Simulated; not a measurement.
# CHClGe (singlet): inputs that go wrong at distance Ge2–Cl3 = 1.738 Å

2 inputs are run for CHClGe (singlet) as typed; the log has to tell whether the result can be used and what must change.

The runs use an electronic-structure code, Gaussian basis; the settings change from run to run.

32 further runs of the same task are left out: 30 that didn't finish, 2 set aside as unsound or not needed.

**1. The geometry**

The geometry derives from a PBE0/def2-TZVP stationary point (not a proven minimum). One bond is set to the value named and the two fragments are kept rigid. No spin-orbit coupling is included. The filled d shell of Ge may be among the frozen orbitals whatever the setting's name suggests; the logs give the count.

4 atoms, charge 0, spin multiplicity 1.

Atoms are counted from 1 here; the program's logs count them from 0.

Bond lengths: C1–Ge2 1.736 Å, C1–H4 1.087 Å, Ge2–Cl3 1.738 Å. Angles: Ge2–C1–H4 133.7°, C1–Ge2–Cl3 129.0°.

**2. Try 1**

in.yaml reads:

```yaml
crystal:
  periodic: [false, false, false]
  atoms:
    - {symbol: C, position_ang: [0.000000, -0.818462, 1.718404]}
    - {symbol: Ge, position_ang: [0.000000, 0.232437, 0.336737]}
    - {symbol: Cl, position_ang: [0.000000, -0.180534, -1.351486]}
    - {symbol: H, position_ang: [0.000000, -0.648302, 2.792220]}
basis:
  gaussian: {orbitals: 6-31G}
correlation: {method: sc_nevpt2, electrons: outside_noble_gas, active_space: {window: {electrons: 4, orbitals: 2}, states: [{multiplicity: 1, weights: [1, 1]}]}}
accuracy: high
```

Run with:

```sh
> dft run in.yaml --threads 1 --pin off --events-out ev --progress --plain --max-ram 2393MiB
```

Log:

```text
Functional definition: HF
  name "HF"
  cite "Fock, Z. Phys. 61, 126 (1930) doi:10.1007/BF01340294"
  parent pbe
  exchange = exact_x
  correlation = 0
1023 factors; integrals over basis functions are off by at most 4.5e-9 eV
mean field evaluation 1: about -70002.2198 eV, gradient 3.1e1 eV
mean field evaluation 2: about -70002.2983 eV, gradient 3.2e1 eV
mean field evaluation 4: about -70005.8099 eV, gradient 2.7e0 eV
mean field evaluation 8: about -70005.9150 eV, gradient 4.7e-1 eV
mean field evaluation 16: about -70005.9244 eV, gradient 1.9e-7 eV
mean field -70005.92437104 eV, -2572.6702689158 hartree, gradient 2.6e-8 eV, S^2 0.000000; 2 other end points of the search recorded, 0 dependent functions left out; unrestricted orbitals would lower it
reference -70005.92437104 eV, -2572.6702689158 hartree; 28, 28 occupied and 25, 25 virtual orbitals, 1023 factors
Error: 2 states are sought, and the space of determinants holds 1 states of this symmetry and spin
```

Run time: 1.6 s. Hardware: 1 thread of Intel Xeon Platinum 8488C, shared host.

**Diagnosis.** The run stopped with an error. It says: «2 states are sought, and the space of determinants holds 1 states of this symmetry and spin». Cure: ask for fewer states or enlarge the space.

**3. Try 2**

in.yaml reads:

```yaml
crystal:
  periodic: [false, false, false]
  atoms:
    - {symbol: C, position_ang: [0.000000, -0.818462, 1.718404]}
    - {symbol: Ge, position_ang: [0.000000, 0.232437, 0.336737]}
    - {symbol: Cl, position_ang: [0.000000, -0.180534, -1.351486]}
    - {symbol: H, position_ang: [0.000000, -0.648302, 2.792220]}
basis:
  gaussian: {orbitals: cc-pVDZ}
correlation: {method: sc_nevpt2, electrons: outside_noble_gas, active_space: {window: {electrons: 2, orbitals: 2}}}
accuracy: high
magnetization: {spin_polarized: true, initial_magnetization: 0}
```

The command is unchanged.

Log:

```text
Error: invalid value for `correlation.active_space`: it starts from restricted Hartree–Fock orbitals; set hamiltonian.xc: hf without magnetization.spin_polarized
```

Run time: 0.03 s. Hardware: 1 thread of Intel Xeon Platinum 8488C, shared host.

**Diagnosis.** The run was refused. An active space is asked on unrestricted orbitals. Cure: drop spin_polarized: true.

**4. How the runs ended**

```csv
try,level,ended,cause,time
1,"NEVPT2(4,2)/6-31G",stopped by an error,"2 states are sought, and the space of determinants holds 1 states of this symmetry and spin",1.6 s
2,"NEVPT2(2,2)/cc-pVDZ",refused,an active space is asked on unrestricted orbitals,0.03 s
```

1 stopped by an error, 1 refused.
